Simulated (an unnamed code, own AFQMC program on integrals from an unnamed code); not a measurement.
# AlGa (singlet): AFQMC on the coupled-cluster ladder at distance Al1–Ga2 = 4.837 Å, cc-pVDZ, part 2 of 3

unnamed code, Gaussian basis, and an in-house AFQMC program on its integrals; all values are calculated; cc-pVDZ, frozen cores. Earlier steps stand in the parts before.

## Step 12: B2PLYP (unrestricted)

Input file in.yaml:

```yaml
crystal:
  periodic: [false, false, false]
  atoms:
    - {symbol: Al, position_ang: [0.000000, 0.000000, 0.000000]}
    - {symbol: Ga, position_ang: [0.000000, 0.000000, 4.837000]}
basis:
  gaussian: {orbitals: cc-pVDZ}
magnetization: {spin_polarized: true, initial_magnetization: 0}
hamiltonian: {xc: {name: B2PLYP}}
correlation: {electrons: outside_noble_gas}
```

Command:

```console
$ dft run in.yaml --threads 1 --pin off --events-out ev --progress --plain --max-ram 8192MiB --backend cpu
```

What it wrote, shortened:

```text
Functional definition: B2PLYP
  name "B2PLYP"
  cite "Grimme, J. Chem. Phys. 124, 034108 (2006) doi:10.1063/1.2148954"
  cite "Becke, Phys. Rev. A 38, 3098 (1988) doi:10.1103/PhysRevA.38.3098"
  cite "Lee, Yang & Parr, Phys. Rev. B 37, 785 (1988) doi:10.1103/PhysRevB.37.785"
[...]
506 factors; integrals over basis functions are off by at most 1.7e-4 eV
[...]
mean field -58955.90245199 eV, -2166.5894533645 hartree, gradient 1.7e-8 eV, S^2 0.980040; 14 other end points of the search recorded, 0 dependent functions left out
19 core orbitals not correlated: weight in the atoms' cores, before any rotation towards them, 1.000 or more for the frozen orbitals, at most 0.000 for the correlated occupied ones
reference -58955.90258411 eV, -2166.5894582199 hartree; 3, 3 occupied and 23, 23 virtual orbitals, 506 factors
second order -2.20557201 eV of doubles, -0.00000000 eV of singles
Total energy: -58956.49808855 eV, -2166.6113426046 hartree
```

Run time: 13 s. Hardware: 1 thread of AMD EPYC 7R13 (Zen 3), shared host; peak memory 1.6 GiB.

From the report: ⟨S²⟩ of the determinant 0.980 (pure singlet: 0.00). The determinant is far from a pure spin state, so its energy mixes those of several spin states (harmless only where they are near-degenerate, as at dissociation).

## Step 13: Phaseless AFQMC, CISD trial on RHF

It reads the integrals that the CCSD(T) run on this determinant wrote.

Command:

```console
$ afqmc ham --method phaseless --trial cisd --walkers 4000 --populations 20 --least-time 60 --time-step 0.005 --steps-per-block 50 --equilibration-blocks 40 --max-blocks 4000 --target-error 0.00029 --factor-cut 1e-05 --seed 6036 --release-times 0.24,0.51,0.99,1.62,2.4 --release-step 0.03 --release-every 3 --taylor-order 6
```

What it wrote:

```text
orbitals 26  electrons 3 3  factors 154 of 506
reference energy -2165.01903529 Eh
CCSD correlation -0.13245169 Eh in 15 cycles, weight of the determinant in the CISD state 0.7242
energy of the start -2165.151493 Eh
 block  time / (1/Eh)  mean weight  energy / Eh
     1     0.250  0.9999  -2165.149947
     2     0.500  1.0000  -2165.149449
     3     0.750  0.9999  -2165.149500
     4     1.000  0.9999  -2165.149926
     5     1.250  1.0000  -2165.150408
     6     1.500  1.0000  -2165.151078
     7     1.750  1.0000  -2165.151774
     8     2.000  1.0001  -2165.152097
     9     2.250  0.9999  -2165.152726
    10     2.500  1.0000  -2165.153224
    11     2.750  0.9999  -2165.153416
    13     3.250  1.0001  -2165.154610
    15     3.750  0.9999  -2165.155186
    17     4.250  1.0000  -2165.155604
    19     4.750  1.0000  -2165.155889
    21     5.250  1.0001  -2165.157004
    23     5.750  1.0000  -2165.157306
    25     6.250  1.0000  -2165.157503
    27     6.750  0.9999  -2165.157408
    29     7.250  1.0001  -2165.158402
    31     7.750  1.0001  -2165.158054
    33     8.250  0.9999  -2165.158328
    35     8.750  0.9999  -2165.159487
    37     9.250  1.0000  -2165.158767
    39     9.750  1.0000  -2165.158829
    41    10.250  0.9999  -2165.158970
    43    10.750  1.0001  -2165.157971
    45    11.250  1.0000  -2165.158166
    47    11.750  1.0001  -2165.158624
    49    12.250  0.9999  -2165.159217
    51    12.750  1.0000  -2165.159508
    53    13.250  1.0000  -2165.158473
    55    13.750  0.9999  -2165.157396
    57    14.250  1.0001  -2165.158226
    59    14.750  0.9999  -2165.158107
    61    15.250  1.0000  -2165.158427
    63    15.750  1.0002  -2165.158416
    65    16.250  0.9997  -2165.160031
    67    16.750  1.0001  -2165.159778
    69    17.250  0.9998  -2165.159161
    71    17.750  1.0000  -2165.158928
    73    18.250  1.0001  -2165.159218
    75    18.750  0.9999  -2165.159574
    77    19.250  1.0001  -2165.157805
    79    19.750  1.0000  -2165.157571
    81    20.250  1.0001  -2165.157606
    83    20.750  0.9999  -2165.157731
    85    21.250  1.0000  -2165.158648
    87    21.750  1.0002  -2165.159379
    89    22.250  1.0001  -2165.159601
error from the spread of 20 populations
released: time / (1/Eh)  energy / Eh  error  mean overlap
  0.24  -2165.158856  0.000237  0.9996
  0.51  -2165.159226  0.000177  0.9997
  0.99  -2165.159609  0.000178  1.0015
  1.62  -2165.160065  0.000131  0.9988
  2.40  -2165.160611  0.000127  0.9992
energy -2165.158674 +/- 0.000238 Eh
```

Energy -58916.9690 ± 0.0065 eV. Caveats: constraint bias not in the error; other roots.

## Step 14: Phaseless AFQMC, first-order trial on RHF (settings varied)

It reads the integrals that the CCSD(T) run on this determinant wrote.

Command:

```console
$ afqmc ham --method phaseless --trial mp1 --walkers 160 --populations 1 --least-time 40 --time-step 0.005 --steps-per-block 50 --equilibration-blocks 12 --max-blocks 240 --target-error 0.00116 --factor-cut 1e-05 --seed 3712 --taylor-order 8
```

What it wrote:

```text
orbitals 26  electrons 3 3  factors 154 of 506
reference energy -2165.01903529 Eh
CCSD correlation -0.13245169 Eh in 15 cycles, weight of the determinant in the CISD state 0.7242
energy of the start -2165.106844 Eh
 block  time / (1/Eh)  mean weight  energy / Eh
     1     0.250  1.0001  -2165.110973
     2     0.500  1.0003  -2165.115159
     3     0.750  1.0000  -2165.119127
     4     1.000  0.9997  -2165.123360
     5     1.250  1.0000  -2165.126539
     6     1.500  0.9994  -2165.128357
     7     1.750  1.0004  -2165.129867
     8     2.000  1.0001  -2165.132014
     9     2.250  0.9995  -2165.133485
    10     2.500  1.0001  -2165.135912
    13     3.250  1.0000  -2165.140640
    17     4.250  1.0004  -2165.145862
    21     5.250  0.9998  -2165.144816
    25     6.250  0.9994  -2165.149575
    29     7.250  1.0003  -2165.148038
    33     8.250  0.9990  -2165.147501
    37     9.250  1.0000  -2165.155302
    41    10.250  1.0005  -2165.156581
    45    11.250  0.9999  -2165.151956
    49    12.250  0.9995  -2165.149553
    53    13.250  1.0000  -2165.149048
    57    14.250  0.9996  -2165.149630
    61    15.250  0.9996  -2165.148352
    65    16.250  0.9998  -2165.151316
    69    17.250  0.9997  -2165.144805
    73    18.250  0.9998  -2165.147870
    77    19.250  1.0006  -2165.149885
    81    20.250  0.9996  -2165.159535
    85    21.250  1.0005  -2165.150759
    89    22.250  1.0003  -2165.161948
    93    23.250  0.9993  -2165.161465
    97    24.250  0.9997  -2165.159576
   101    25.250  0.9997  -2165.155425
   105    26.250  1.0003  -2165.150894
   109    27.250  1.0014  -2165.157335
   113    28.250  0.9997  -2165.155804
   117    29.250  1.0002  -2165.158282
   121    30.250  1.0007  -2165.158189
   125    31.250  1.0003  -2165.154917
   129    32.250  0.9999  -2165.144301
   133    33.250  1.0001  -2165.146935
   137    34.250  1.0004  -2165.142641
   141    35.250  0.9997  -2165.146811
   145    36.250  1.0011  -2165.150579
   149    37.250  1.0002  -2165.151664
   153    38.250  1.0003  -2165.164594
   157    39.250  0.9995  -2165.152135
   161    40.250  0.9995  -2165.152537
   165    41.250  1.0010  -2165.153324
   169    42.250  1.0000  -2165.153960
blocks merged  error / Eh  count
     1  0.000413  160
     2  0.000553  80
     4  0.000746  40
     8  0.000951  20
    16  0.001207  10
energy -2165.152037 +/- 0.000951 Eh
```

Energy -58916.7883 ± 0.0259 eV. The run doesn't count as converged. Caveats: constraint bias not in the error; error not settled; other roots. The error still grows with block length (0.0203 to 0.0328 eV), so the bar may be too small.

## Step 15: Phaseless AFQMC, first-order trial on RHF (settings varied)

It reads the integrals that the CCSD(T) run on this determinant wrote.

Command:

```console
$ afqmc ham --method phaseless --trial mp1 --walkers 160 --populations 1 --least-time 40 --time-step 0.01 --steps-per-block 10 --equilibration-blocks 100 --max-blocks 400 --target-error 0.00116 --factor-cut 1e-05 --seed 1959 --release-times 0.2,0.4 --release-step 0.05 --release-every 10 --taylor-order 6
```

What it wrote:

```text
orbitals 26  electrons 3 3  factors 154 of 506
reference energy -2165.01903529 Eh
CCSD correlation -0.13245169 Eh in 15 cycles, weight of the determinant in the CISD state 0.7242
energy of the start -2165.106844 Eh
 block  time / (1/Eh)  mean weight  energy / Eh
     1     0.100  0.9994  -2165.108557
     2     0.200  0.9997  -2165.110575
     3     0.300  1.0000  -2165.112325
     4     0.400  1.0006  -2165.114184
     5     0.500  1.0001  -2165.115801
     6     0.600  0.9998  -2165.117492
     7     0.700  1.0009  -2165.119476
     8     0.800  0.9998  -2165.120512
     9     0.900  0.9992  -2165.121746
    10     1.000  1.0002  -2165.122724
    13     1.300  0.9998  -2165.126040
    25     2.500  0.9994  -2165.138551
    37     3.700  1.0000  -2165.145316
    49     4.900  0.9977  -2165.150032
    61     6.100  1.0022  -2165.148070
    73     7.300  0.9993  -2165.152299
    85     8.500  0.9990  -2165.160391
    97     9.700  0.9988  -2165.163705
   109    10.900  1.0016  -2165.161597
   121    12.100  0.9994  -2165.153757
   133    13.300  0.9973  -2165.174245
   145    14.500  1.0026  -2165.151560
   157    15.700  0.9985  -2165.157972
   169    16.900  1.0011  -2165.157111
   181    18.100  0.9986  -2165.157308
   193    19.300  0.9984  -2165.155078
   205    20.500  1.0017  -2165.166135
   217    21.700  0.9998  -2165.154062
   229    22.900  0.9993  -2165.142405
   241    24.100  1.0017  -2165.162171
   253    25.300  0.9990  -2165.156364
   265    26.500  0.9982  -2165.148932
   277    27.700  0.9983  -2165.152155
   289    28.900  1.0004  -2165.151186
   301    30.100  1.0005  -2165.151594
   313    31.300  0.9992  -2165.155891
   325    32.500  0.9992  -2165.163620
   337    33.700  1.0002  -2165.151004
   349    34.900  1.0013  -2165.144854
   361    36.100  1.0012  -2165.148585
   373    37.300  0.9995  -2165.152859
   385    38.500  1.0023  -2165.152413
   397    39.700  1.0000  -2165.154720
   409    40.900  1.0004  -2165.161707
   421    42.100  0.9996  -2165.163459
   433    43.300  1.0003  -2165.155279
   445    44.500  0.9988  -2165.157610
   457    45.700  0.9997  -2165.159793
   469    46.900  0.9970  -2165.151467
   481    48.100  1.0008  -2165.148012
   493    49.300  1.0002  -2165.152707
blocks merged  error / Eh  count
     1  0.000258  400
     2  0.000351  200
     4  0.000473  100
     8  0.000642  50
    16  0.000792  25
    32  0.001052  12
released: time / (1/Eh)  energy / Eh  error  mean overlap
  0.20  -2165.155032  0.000947  0.9955
  0.40  -2165.155008  0.000900  0.9968
energy -2165.154511 +/- 0.000792 Eh
```

Energy -58916.8557 ± 0.0215 eV. Caveats: constraint bias not in the error; other roots. The error still grows with block length (0.0175 to 0.0286 eV), so the bar may be too small.

## Step 16: UHF

Changes to in.yaml since step 12:

```diff
@@ -8,3 +8,3 @@
 magnetization: {spin_polarized: true, initial_magnetization: 0}
-hamiltonian: {xc: {name: B2PLYP}}
-correlation: {electrons: outside_noble_gas}
+hamiltonian: {xc: hf}
+output: {orbitals: {seedname: orbitals}}
```

Command:

```console
$ dft run in.yaml --threads 1 --pin off --events-out ev --progress --plain --max-ram 24576MiB --backend cuda --devices 0, --max-vram 18GiB
```

What it wrote, shortened:

```text
Functional definition: HF
  name "HF"
  cite "Fock, Z. Phys. 61, 126 (1930) doi:10.1007/BF01340294"
  parent pbe
[...]
506 factors; integrals over basis functions are off by at most 1.7e-4 eV
[...]
mean field -58914.48450466 eV, -2165.0673718742 hartree, gradient 2.5e-6 eV, S^2 1.027313; 10 other end points of the search recorded, 0 dependent functions left out
reference -58914.48450466 eV, -2165.0673718742 hartree; 22, 22 occupied and 23, 23 virtual orbitals, 506 factors
Total energy: -58914.48450466 eV, -2165.0673718742 hartree
```

It took 9 s on 1 × NVIDIA H100 80GB HBM3 with 1 thread of AMD EPYC 7R13 (Zen 3), shared host; peak host memory 1.6 GiB.

From the report: ⟨S²⟩ of the determinant 1.027 (pure singlet: 0.00). The determinant is far from a pure spin state, so its energy mixes those of several spin states (harmless only where they are near-degenerate, as at dissociation).

## Step 17: CCSD(T) on UHF

Changes to in.yaml since step 16:

```diff
@@ -8,3 +8,2 @@
 magnetization: {spin_polarized: true, initial_magnetization: 0}
-hamiltonian: {xc: hf}
-output: {orbitals: {seedname: orbitals}}
+correlation: {method: ccsd_t, electrons: outside_noble_gas, hamiltonian_folder: ham}
```

The command is unchanged.

What it wrote, shortened:

```text
Functional definition: HF
  name "HF"
  cite "Fock, Z. Phys. 61, 126 (1930) doi:10.1007/BF01340294"
  parent pbe
[...]
506 factors; integrals over basis functions are off by at most 1.7e-4 eV
[...]
mean field -58914.48450466 eV, -2165.0673718742 hartree, gradient 2.4e-6 eV, S^2 1.027313; 40 other end points of the search recorded, 0 dependent functions left out
[...]
19 core orbitals not correlated: weight in the atoms' cores, before any rotation towards them, 1.000 or more for the frozen orbitals, at most 0.000 for the correlated occupied ones
reference -58914.48450466 eV, -2165.0673718742 hartree; 3, 3 occupied and 23, 23 virtual orbitals, 506 factors
second order -1.64005238 eV of doubles, -0.00000000 eV of singles
cycle   1  -2.48419904 eV  change    2.5e-6 eV  update   6.7e-6
perturbative correction -0.03722302 eV, -0.0013679209 hartree
Total energy: -58917.00592672 eV, -2165.1600324260 hartree
```

Run time: 21 s. Hardware: 1 × NVIDIA H100 80GB HBM3 with 1 thread of AMD EPYC 7R13 (Zen 3), shared host; peak host memory 1.6 GiB.

From the report: ⟨S²⟩ of the determinant 1.027 (pure singlet: 0.00); correlation -2.5214 eV; T1 0.015; largest double amplitude 0.09. The determinant is far from a pure spin state, so its energy mixes those of several spin states (harmless only where they are near-degenerate, as at dissociation).

This run also writes the integrals to the folder ham.

## Step 18: CCSDT(Q) on UHF

Changes to in.yaml since step 17:

```diff
@@ -8,2 +8,2 @@
 magnetization: {spin_polarized: true, initial_magnetization: 0}
-correlation: {method: ccsd_t, electrons: outside_noble_gas, hamiltonian_folder: ham}
+correlation: {method: ccsdt_q, electrons: outside_noble_gas}
```

The command is unchanged.

What it wrote, shortened:

```text
Functional definition: HF
  name "HF"
  cite "Fock, Z. Phys. 61, 126 (1930) doi:10.1007/BF01340294"
  parent pbe
[...]
832 factors; integrals over basis functions are off by at most 1.8e-7 eV
[...]
mean field -58914.48450981 eV, -2165.0673720637 hartree, gradient 2.1e-6 eV, S^2 1.027314; 40 other end points of the search recorded, 0 dependent functions left out
determinant -58914.48450981 eV, -2165.0673720637 hartree, with singles and doubles -58916.96820636 eV, -2165.1586462285 hartree
[...]
second order -1.64006575 eV of doubles, -0.00000000 eV of singles
cycle   1  -2.16895378 eV  change   -5.3e-1 eV  update   8.5e-2
[...]
cycle  13  -2.56904415 eV  change   -2.7e-8 eV  update   1.6e-7
perturbative correction -0.02169597 eV, -0.0007973121 hartree
WARN: the results are in doubt because among natural orbitals the method converges to other amplitudes
Total energy: -58917.07524993 eV, -2165.1625800071 hartree
In doubt: among natural orbitals the method converges to other amplitudes
```

Wall time 16 s (1 × NVIDIA H100 80GB HBM3 with 1 thread of AMD EPYC 7R13 (Zen 3), shared host); peak host memory 1.6 GiB.

From the report: ⟨S²⟩ of the determinant 1.027 (pure singlet: 0.00); correlation -2.5907 eV; T1 0.048; largest double amplitude 0.40. The determinant is far from a pure spin state, so its energy mixes those of several spin states (harmless only where they are near-degenerate, as at dissociation). The program marks this result as in doubt; its last lines say why.

[end of part 2 of 3]
